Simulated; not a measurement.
# Monolayer WS2 with one P in place of S in a 2 × 2 cell: relaxation and tunnelling images, part 2 of 3

The task: relax monolayer WS2 with one P in place of S in a 2 × 2 cell and compute the vacuum tail of its states by energy, as an STM tip samples it.

DFT PBE+D3(BJ), scalar-relativistic, plane waves, PAW. The steps go on from the part before.

**4. Relaxing the atoms**

File input.yaml:

```yaml
crystal:
  lattice:
    - [6.3213992166, 0.0, 0.0]
    - [-3.1606996083, 5.474492309, 0.0]
    - [0.0, 0.0, 21.1513823715]
  atoms:
    - { symbol: S, position: [0.3333333333, 0.1666666667, 0.4255041038] }
    - { symbol: S, position: [0.3333333333, 0.6666666667, 0.4255041038] }
    - { symbol: S, position: [0.8333333333, 0.1666666667, 0.4255041038] }
    - { symbol: S, position: [0.8333333333, 0.6666666667, 0.4255041038] }
    - { symbol: W, position: [0.1666666667, 0.3333333333, 0.500000017] }
    - { symbol: W, position: [0.1666666667, 0.8333333333, 0.500000017] }
    - { symbol: W, position: [0.6666666667, 0.3333333333, 0.500000017] }
    - { symbol: W, position: [0.6666666667, 0.8333333333, 0.500000017] }
    - { symbol: P, position: [0.3333333333, 0.1666666667, 0.5744958962], spin: 1.0 }
    - { symbol: S, position: [0.3333333333, 0.6666666667, 0.5744958962] }
    - { symbol: S, position: [0.8333333333, 0.1666666667, 0.5744958962] }
    - { symbol: S, position: [0.8333333333, 0.6666666667, 0.5744958962] }
basis:
  ecutwfc: 420.0
  fft_grid_basis: typed
kpoints:
  mp_grid: { grid: [6, 6, 1] }
hamiltonian:
  xc: pbe
  dispersion: d3bj
  pseudopotentials: { kind: paw }
scf:
  occupations: { method: gaussian, width: 0.05 }
output:
  forces: true
  eigenvalues: true
  populations: true
efield:
  axis: 3
  dipole_correction: true
  ramp_width: 0.04
magnetization:
  spin_polarized: true
relax:
  adjacent_minimum: "off"
  f_tol: 0.04
  max_steps: 40
```

Launch:

```sh
$ dft run input.yaml --threads 4 --pin off --max-ram 8847MiB --backend cpu --events-out ev --progress --plain --runs-dir out
```

The program printed:

```text
Warning: RAYON_NUM_THREADS=4 ignored (pool sized by the plan → 4); use --threads N
Engine: dft, aarch64-unknown-linux-gnu
Pseudopotentials: kind: paw
Pseudopotential: S, paw, valence charge 6, recommended cutoff 420 eV (normal), S.paw
Pseudopotential: W, paw, valence charge 14, recommended cutoff 420 eV (normal), W.paw
Pseudopotential: P, paw, valence charge 5, recommended cutoff 420 eV (normal), P.paw
Functional definition: PBE
  parameter kappa = 0.804
  parameter beta = 0.06672455060314922
  exchange = pbe_x(kappa = kappa, mu = beta*pi^2/3)
  correlation = pbe_c(beta = beta)
Crystal: 12 atoms, lattice volume = 731.974 Å³
Basis set: ecut = 420 eV, 14291 PW (Γ), exchange–correlation on 90×90×288 points (8 copies of the dense FFT grid, shifted against one another)
Bands: 64, of which v1, the nominal top of the filled ones, is band 52 counted from 1 (51 counted from 0)
Symmetry: 6 space group operations
k-points: 7 of 36 (time reversal used)
Non-local potential: S, projectors of the file, l = 0: 2, l = 1: 2, l = 2: 2
Non-local potential: W, projectors of the file, l = 0: 3, l = 1: 2, l = 2: 2, l = 3: 1
Non-local potential: P, projectors of the file, l = 0: 2, l = 1: 2, l = 2: 2
PAW form: soft (Blöchl's): semilocal exchange-correlation on the pseudo side does not see the compensation charge
PAW one-centre angular grid: S, 110 points (default); XC on 64 Gauss nodes
PAW one-centre angular grid: W, 590 points (default); XC on 64 Gauss nodes
PAW one-centre angular grid: P, 110 points (default); XC on 64 Gauss nodes
Initial density: superposition of atomic densities (neutral atoms: chi_scale 0, normalization atom)
Starting moments: Σ|m| = 1 μB on 1 of 12 sites
Initial wavefunctions: pseudopotential atomic-orbital guess
Functional: x = pbe(κ = 0.804, μ = 0.2195149727645171), c = pbe(β = 0.06672455060314922)
SCF iter   1: F=—  HF=-48621.583920 eV  |F-HF|=—  |Δ(HF+E_count)|=         —  Δρ=1.31e-2 (↑1.24e-2 ↓1.31e-2)  dr2=5.90e0  dr2_m=3.35e-2  M=0.703 μB ∫|m|=0.713 μB  β_m=1.00  ethr=3.10e-3  p=0.000 e·Å  D=1.49e-8 V/Å  ΔV_dip=-0.00 eV  dr2_dipole=3.36e-2  V_vac-E_F(+/−)=6.63/6.63 eV  ⟨swp⟩=8.4  Hψ=4336  notcnv=0
Mixer restart at iter 1: flushing history
efield: sawtooth ramp at fractional position 0.9800 (placed from the atoms, in the widest stretch of the axis that holds none; the zero of the levels goes with the place), width 0.0400; the density the first Hamiltonian is built on has a dipole p = 0.000 e·Å; the dipole correction subtracts the counter field D = 1.49e-8 V/Å, which shifts the + side's vacuum level by -0.00 eV against the − side's; the planar-averaged density in the ramp window peaks in size at 1.8e-6 e/Å³
preconditioner: auto → Resta (q_TF=auto, 1.968 Å⁻¹)  ε∞=2.8  [insulator: Δε(μ)=0.050 eV  Ē_g=8.513 eV  σ=0.050 eV  W_gap=0.50  n_scr=78 (ndim 8)  ℏωp=11.6 eV  f_vac=0.668  D(μ)=6.20/eV (n_scr^D=26)  ε∞_Penn≈2.8  vacuum switching on, ρ_ref=5.3e-3 e/Å³]
spin=Collinear: Resta preconditioning applied to the charge; magnetization (m = ρ↑ − ρ↓) channel mixes plain (no charge-response kernel on spin).
SCF iter   2: F=—  HF=-48620.819584 eV  |F-HF|=—  |Δ(HF+E_count)|=   7.64e-1  Δρ=7.93e-3 (↑7.73e-3 ↓7.93e-3)  dr2=2.17e0  dr2_m=2.54e-3  M=0.647 μB ∫|m|=0.659 μB  β_m=0.48  ethr=3.10e-3  p=0.059 e·Å  D=1.45e-2 V/Å  ΔV_dip=-0.31 eV  dr2_dipole=6.65e-3  V_vac-E_F(+/−)=6.31/6.61 eV  ⟨swp⟩=2.3  Hψ=1480  notcnv=0  defer=78
preconditioner: auto → LDOS  [metal: Δε(μ)=0.050 eV  Ē_g=8.338 eV  σ=0.050 eV  W_gap=0.46  n_scr=78 (ndim 8)  ℏωp=11.6 eV  f_vac=0.668  D(μ)=5.93/eV (n_scr^D=26)]
spin=Collinear: LDOS preconditioning applied to the charge; magnetization (m = ρ↑ − ρ↓) channel mixes plain (no charge-response kernel on spin).
density mixer auto → msr1: a metal under ldos (density of states about μ 0.64 of a free-electron gas's, 78 screened modes)
SCF iter   3: F=—  HF=-48621.007126 eV  |F-HF|=—  |Δ(HF+E_count)|=   1.88e-1  Δρ=2.86e-3 (↑2.47e-3 ↓2.86e-3)  dr2=1.32e-1  dr2_m=5.80e-3  M=0.660 μB ∫|m|=0.676 μB  β_m=0.57  ethr=2.11e-3  p=0.040 e·Å  D=1.00e-2 V/Å  ΔV_dip=-0.21 eV  dr2_dipole=5.35e-3  V_vac-E_F(+/−)=5.83/6.05 eV  ⟨swp⟩=2.9  Hψ=1583  notcnv=0  defer=78
SCF iter   4: F=—  HF=-48621.132342 eV  |F-HF|=—  |Δ(HF+E_count)|=         —  Δρ=1.28e-3 (↑1.18e-3 ↓1.28e-3)  dr2=1.68e-2  dr2_m=4.99e-3  M=0.476 μB ∫|m|=0.499 μB  β_m=0.57  ethr=1.29e-4  p=0.012 e·Å  D=2.84e-3 V/Å  ΔV_dip=-0.06 eV  dr2_dipole=2.98e-4  V_vac-E_F(+/−)=5.79/5.85 eV  ⟨swp⟩=2.7  Hψ=1538  notcnv=0  defer=78
SCF iter   5: F=—  HF=-48621.141584 eV  |F-HF|=—  |Δ(HF+E_count)|=   9.24e-3  Δρ=7.01e-4 (↑6.67e-4 ↓7.01e-4)  dr2=2.90e-3  dr2_m=2.42e-3  M=0.440 μB ∫|m|=0.456 μB  β_m=0.79  ethr=1.63e-5  p=0.003 e·Å  D=8.05e-4 V/Å  ΔV_dip=-0.02 eV  dr2_dipole=1.51e-4  V_vac-E_F(+/−)=5.76/5.78 eV  ⟨swp⟩=2.1  Hψ=1443  notcnv=0  defer=78
SCF iter   6: F=—  HF=-48621.147319 eV  |F-HF|=—  |Δ(HF+E_count)|=   5.73e-3  Δρ=2.87e-4 (↑2.35e-4 ↓2.87e-4)  dr2=1.57e-3  dr2_m=3.82e-4  M=0.367 μB ∫|m|=0.377 μB  β_m=0.79  ethr=2.81e-6  p=-0.005 e·Å  D=-1.32e-3 V/Å  ΔV_dip=0.03 eV  dr2_dipole=1.08e-4  V_vac-E_F(+/−)=5.77/5.74 eV  ⟨swp⟩=3.0  Hψ=1790  notcnv=0  defer=78
SCF iter   7: F=—  HF=-48621.147934 eV  |F-HF|=—  |Δ(HF+E_count)|=   6.15e-4  Δρ=1.66e-4 (↑1.36e-4 ↓1.66e-4)  dr2=3.15e-4  dr2_m=1.31e-4  M=0.326 μB ∫|m|=0.334 μB  β_m=0.86  ethr=1.53e-6  p=-0.008 e·Å  D=-1.94e-3 V/Å  ΔV_dip=0.04 eV  dr2_dipole=1.98e-5  V_vac-E_F(+/−)=5.79/5.74 eV  ⟨swp⟩=3.0  Hψ=1353  notcnv=0  defer=75
SCF iter   8: F=—  HF=-48621.148288 eV  |F-HF|=—  |Δ(HF+E_count)|=   3.54e-4  Δρ=1.00e-4 (↑1.00e-4 ↓8.91e-5)  dr2=5.44e-5  dr2_m=5.38e-5  M=0.270 μB ∫|m|=0.277 μB  β_m=0.93  ethr=3.06e-7  p=-0.010 e·Å  D=-2.51e-3 V/Å  ΔV_dip=0.05 eV  dr2_dipole=9.62e-7  V_vac-E_F(+/−)=5.80/5.75 eV  ⟨swp⟩=3.1  Hψ=1850  notcnv=0  defer=75
SCF iter   9: F=—  HF=-48621.148405 eV  |F-HF|=—  |Δ(HF+E_count)|=   1.17e-4  Δρ=6.97e-5 (↑6.88e-5 ↓6.97e-5)  dr2=1.35e-5  dr2_m=3.11e-5  M=0.235 μB ∫|m|=0.241 μB  β_m=0.97  ethr=5.28e-8  p=-0.010 e·Å  D=-2.59e-3 V/Å  ΔV_dip=0.05 eV  dr2_dipole=1.25e-6  V_vac-E_F(+/−)=5.80/5.75 eV  ⟨swp⟩=3.0  Hψ=1651  notcnv=0  defer=75
SCF iter  10: F=—  HF=-48621.148549 eV  |F-HF|=—  |Δ(HF+E_count)|=   1.44e-4  Δρ=4.64e-5 (↑4.29e-5 ↓4.64e-5)  dr2=2.20e-5  dr2_m=1.13e-5  M=0.170 μB ∫|m|=0.174 μB  β_m=0.98  ethr=1.31e-8  p=-0.010 e·Å  D=-2.60e-3 V/Å  ΔV_dip=0.05 eV  dr2_dipole=1.30e-7  V_vac-E_F(+/−)=5.80/5.75 eV  ⟨swp⟩=3.9  Hψ=2054  notcnv=0  defer=75
SCF iter  11: F=—  HF=-48621.148611 eV  |F-HF|=—  |Δ(HF+E_count)|=   6.21e-5  Δρ=2.98e-5 (↑2.52e-5 ↓2.98e-5)  dr2=7.35e-6  dr2_m=4.48e-6  M=0.118 μB ∫|m|=0.121 μB  β_m=0.99  ethr=1.31e-8  p=-0.010 e·Å  D=-2.59e-3 V/Å  ΔV_dip=0.05 eV  dr2_dipole=1.28e-7  V_vac-E_F(+/−)=5.80/5.75 eV  ⟨swp⟩=3.4  Hψ=2029  notcnv=0  defer=75
SCF iter  12: F=—  HF=-48621.148647 eV  |F-HF|=—  |Δ(HF+E_count)|=   3.61e-5  Δρ=1.82e-5 (↑1.67e-5 ↓1.82e-5)  dr2=7.82e-6  dr2_m=1.26e-6  M=0.070 μB ∫|m|=0.071 μB  β_m=0.83  ethr=7.13e-9  p=-0.010 e·Å  D=-2.54e-3 V/Å  ΔV_dip=0.05 eV  dr2_dipole=1.31e-9  V_vac-E_F(+/−)=5.80/5.75 eV  ⟨swp⟩=3.7  Hψ=2058  notcnv=0  defer=75
SCF iter  13: F=—  HF=-48621.148661 eV  |F-HF|=—  |Δ(HF+E_count)|=   1.40e-5  Δρ=6.60e-6 (↑6.60e-6 ↓6.10e-6)  dr2=9.79e-7  dr2_m=1.72e-7  M=0.023 μB ∫|m|=0.024 μB  β_m=0.80  ethr=7.13e-9  p=-0.010 e·Å  D=-2.51e-3 V/Å  ΔV_dip=0.05 eV  dr2_dipole=5.55e-9  V_vac-E_F(+/−)=5.80/5.75 eV  ⟨swp⟩=3.9  Hψ=2039  notcnv=0  defer=75
SCF iter  14: F=-48621.148663 eV  HF=-48621.148663 eV  |F-HF|=1.87e-8  |Δ(HF+E_count)|=   1.99e-6  Δρ=2.58e-6 (↑2.58e-6 ↓2.30e-6)  dr2=2.64e-7  dr2_m=1.47e-8  M=0.006 μB ∫|m|=0.006 μB  ethr=9.50e-10  p=-0.010 e·Å  D=-2.50e-3 V/Å  ΔV_dip=0.05 eV  dr2_dipole=8.71e-10  V_vac-E_F(+/−)=5.80/5.75 eV  ⟨swp⟩=12.9  Hψ=4820  notcnv=0
WARN: the starting moments were not kept: the SCF closed with an absolute magnetisation of 6.2e-3 μB, where they sum to 1 μB in size (1 site). That is at most 0.1 of that sum. Measured as dr2_m measures the in/out step, that magnetisation stands 1.5e-6 eV from none, at or under the dr2_threshold of 4.0e-5 eV: it is no larger than a step whose dr2_m would equal this threshold. The system may hold no moment; this SCF shows only that its start led to no more than that. To try another start: raise the starting moments (crystal.atoms[].spin, magnetization.per_species, magnetization.initial_magnetization, or on a non-collinear deck that types none of these the spinor_matrix: blocks that start its atoms; where the total moment is fixed, keep their sum and leave initial_magnetization as it is; typed ones take the place of any that the run laid by itself, positive ones on a crystal's lanthanoids without a Hubbard term where scf.initial_density.shell_occupations: [] is typed) or, if the notice of its spin-set hold's release reads "site moments contracting" or "site moments show no strong build", lengthen the hold (scf.mixing.spin_hold: { on: { confirm: 4 } }). Each may lead to a state that holds a moment. A second SCF, from the converged charge density, with the starting moments and any scf.initial_density.shell_occupations laid on it anew, would have followed, and was not run: the deck does not ask for one (magnetization.retry_lost_moments is false, the default). To let it run, set magnetization.retry_lost_moments: true and run the deck again, where that key's refused combinations let it; where memory then withholds it, that run's warning says so.
SCF 1 converged in 14 iterations: F = -48621.148663 eV  dr2 = 2.64e-7
relax step   1: F+E_penalty+E_count = -48621.14866295 eV  Δ(F+E_penalty+E_count) = +0.000e0 eV  max|allowed force component| = 2.419e-1 eV/Å  Δτ_max = 0.0000 Å  (14 SCF iters, dr2 threshold 4.00e-5 eV, accepted)
[... 29 lines left out ...]
relax step   2: F+E_penalty+E_count = -48621.15539754 eV  Δ(F+E_penalty+E_count) = -6.735e-3 eV  max|allowed force component| = 1.301e-1 eV/Å  Δτ_max = 0.0331 Å  (13 SCF iters, dr2 threshold 3.66e-6 eV, accepted)
[... 14 lines left out ...]
relax step   3: F+E_penalty+E_count = -48621.15991228 eV  Δ(F+E_penalty+E_count) = -4.515e-3 eV  max|allowed force component| = 4.177e-2 eV/Å  Δτ_max = 0.0112 Å  (8 SCF iters, accepted)
[... 21 lines left out ...]
relax step   4: F+E_penalty+E_count = -48621.16002577 eV  Δ(F+E_penalty+E_count) = -1.135e-4 eV  max|allowed force component| = 1.307e-2 eV/Å  Δτ_max = 0.0019 Å  (10 SCF iters, accepted)
SCF converged after 10 iterations
Magnetization: 0.0003 μB (51.5002 up, 51.4998 down)
Absolute magnetization: 0.0004 μB (∫|ρ↑−ρ↓|, with the PAW one-centre terms)
Spin contamination: 0.0000 ħ² per cell (⟨S²⟩ above its minimum at these occupations)
Per-site moments (μB) at R_I (Å): [(-4.0312453797287406e-7, 0.9924527005204702), (4.395551248798318e-6, 0.9909975259952997), (4.3955512488342166e-6, 0.9909975259952996), (4.395551248806253e-6, 0.9909975259952997), (3.6003681143513094e-5, 0.9924527005204707), (3.600368114346178e-5, 0.9924527005204702), (3.600368114352929e-5, 0.9924527005204707), (3.2237204184433484e-5, 0.9909975259952996), (3.68523440638905e-5, 1.0005218691712305), (3.841074797049057e-6, 0.9932265276045512), (3.841074797094922e-6, 0.9932265276045514), (3.841074797062162e-6, 0.9932265276045512)]
Free energy (F): -48621.160026 eV
Harris-Foulkes:  -48621.160026 eV  (|F-HF|=2.62e-10)
Internal energy: -48621.145695 eV  (E = F + TS)
E sigma→0 (E₀):  -48621.152860 eV
Entropy (-TS):   -0.014331 eV (-1.194 meV/atom)
Fermi energy:    -0.912672 eV
Dipole field:    D = -0.005129 V/Å  (p = -0.020747 e·Å, saw-weighted, corrected)
Work function:   Φ+ = 5.8449 eV   Φ− = 5.7364 eV
Levels:          The Fermi level and band energies are counted from a zero that moves with the ramp; work functions are not
--- Per-component energies (eV) ---
  E_band       = -1964.535288
  E_kinetic    = 2629.406135
  E_local      = -67774.925186  (includes V_loc(G=0)·N_el)
  E_nonlocal   = 235.097587
  E_hartree    = 32560.809850
  E_xc         = -1812.513554
  E_vxc        = -1632.627983  (∫ρ·V_xc dr)
  E_paw        = -39021.742312  (= ΣΔE_a)
  E_vpaw       = -543.097049  (= ΣTr[D̂ρ^β])
  E_aug_tail   = -0.000248  (compensation charges beyond the density's cutoff)
  E_efield     = 0.000053  (sawtooth field / dipole correction)
  E_vefield    = -0.008517  (∫n·V_field dr)
  E_ewald      = 24566.473957
  E_disp       = -3.751977  (pairwise vdW)
  E_smearing   = -0.014331  (= −TS)
  E_closure    = 0.000000  (closes the sum)
  Σ components = -48621.160026   (vs F -48621.160026, Δ=0.00e0)
--- Forces (eV/Å), atoms counted from 1 ---
  atom   1  S      0.00000000    -0.00000000     0.01307424
  atom   2  S      0.00116776     0.00067421    -0.00260139
  atom   3  S      0.00000000    -0.00134842    -0.00260139
  atom   4  S     -0.00116776     0.00067421    -0.00260139
  atom   5  W      0.00626152    -0.00361509    -0.00365546
  atom   6  W     -0.00000000     0.00723019    -0.00365546
  atom   7  W     -0.00626152    -0.00361509    -0.00365546
  atom   8  W      0.00000000     0.00000000    -0.00467761
  atom   9  P      0.00000000    -0.00000000     0.00569405
  atom  10  S     -0.00076750    -0.00044312     0.00156381
  atom  11  S     -0.00000000     0.00088623     0.00156381
  atom  12  S      0.00076750    -0.00044312     0.00156381
  max |Σ_I F_I| component: 1.16e-5 eV/Å
--- Band table (eV; the first three rows and the last of 14) ---
  k-point 0 ↑: bands = ["-74.8469", "-74.6528", "-74.6392", "-74.6392", "-39.2505", "-39.2505", "-39.1454", "-39.0943", "-38.9578", "-38.9578", "-38.9191", "-38.8989", "-38.8989", "-38.8755", "-38.7713", "-38.7713", "-15.5269", "-13.9477", "-13.4790", "-13.4790", "-13.3651", "-13.2381", "-13.2381", "-10.2905", "-7.3261", "-7.2416", "-7.2416", "-7.1254", "-5.9600", "-5.8768", "-5.8768", "-5.2645", "-5.2645", "-4.8995", "-4.1936", "-4.0652", "-4.0652", "-3.4929", "-3.4929", "-2.9875", "-2.9875", "-2.9736", "-2.4152", "-2.3003", "-2.3003", "-2.0735", "-1.7444", "-1.7444", "-1.3687", "-1.3687", "-1.3177", "-0.7437", "2.1062", "2.1062", "2.1812", "2.1812", "2.2124", "2.4604", "2.4604", "2.5409", "2.7959", "2.7959", "3.2062", "3.2062"]
[... 3 lines left out ...]
--- Relaxed structure (4 steps of the walk, 4 accepted, 0 SCFs on fresh bases) ---
  F+E_penalty+E_count = -48621.16002577 eV   max|allowed force component| = 1.307e-2 eV/Å
  atoms:
    - { symbol: S, position: [0.3333333333333333, 0.16666666666666669, 0.42491131233421764] }
    - { symbol: S, position: [0.33545183643713566, 0.6677259182185679, 0.4255996195254149] }
    - { symbol: S, position: [0.832274081781432, 0.16454816356286434, 0.4255996195254149] }
    - { symbol: S, position: [0.8322740817814321, 0.6677259182185679, 0.4255996195254149] }
    - { symbol: W, position: [0.16797414254124746, 0.33202585745875257, 0.4998232291022731] }
    - { symbol: W, position: [0.16797414254124754, 0.8359482850824951, 0.4998232291022731] }
    - { symbol: W, position: [0.664051714917505, 0.33202585745875257, 0.4998232291022731] }
    - { symbol: W, position: [0.6666666666666666, 0.8333333333333334, 0.5001104663565478] }
    - { symbol: P, position: [0.3333333333333333, 0.16666666666666669, 0.5761321366190668] }
    - { symbol: S, position: [0.3327181040080834, 0.6663590520040418, 0.5741925356023677] }
    - { symbol: S, position: [0.8336409479959582, 0.16728189599191665, 0.5741925356023677] }
    - { symbol: S, position: [0.8336409479959583, 0.6663590520040418, 0.5741925356023677] }
--- Löwdin populations: 12 sites ---
  site symbol       q [e]    m [muB]
     0      S      6.1007    -0.0000
     1      S      6.1204     0.0000
     2      S      6.1204     0.0000
     3      S      6.1204     0.0000
     4      W     13.5544     0.0001
     5      W     13.5544     0.0001
     6      W     13.5544     0.0001
     7      W     13.5044     0.0001
     8      P      5.1182     0.0001
     9      S      6.0968     0.0000
    10      S      6.0968     0.0000
    11      S      6.0968     0.0000
  spilling = 0.009342 (of n_electrons = 103.000000)
```

Wall time 2 min (4 threads of Arm Neoverse V1, shared host); peak memory 1.6 GiB.

Step by step:

```csv
step,E - E(step 1) (eV/cell),largest force component (eV/Å)
1,0.0000,0.2419
2,-0.0067,0.1301
3,-0.0112,0.0418
4,-0.0114,0.0131
```

Step 1 is the start.

Read from this run: work function 5.84 eV (top face), 5.74 eV (bottom face); dipole along +c -0.021 e·Å per cell.

(Part 2 of 3 ends here.)
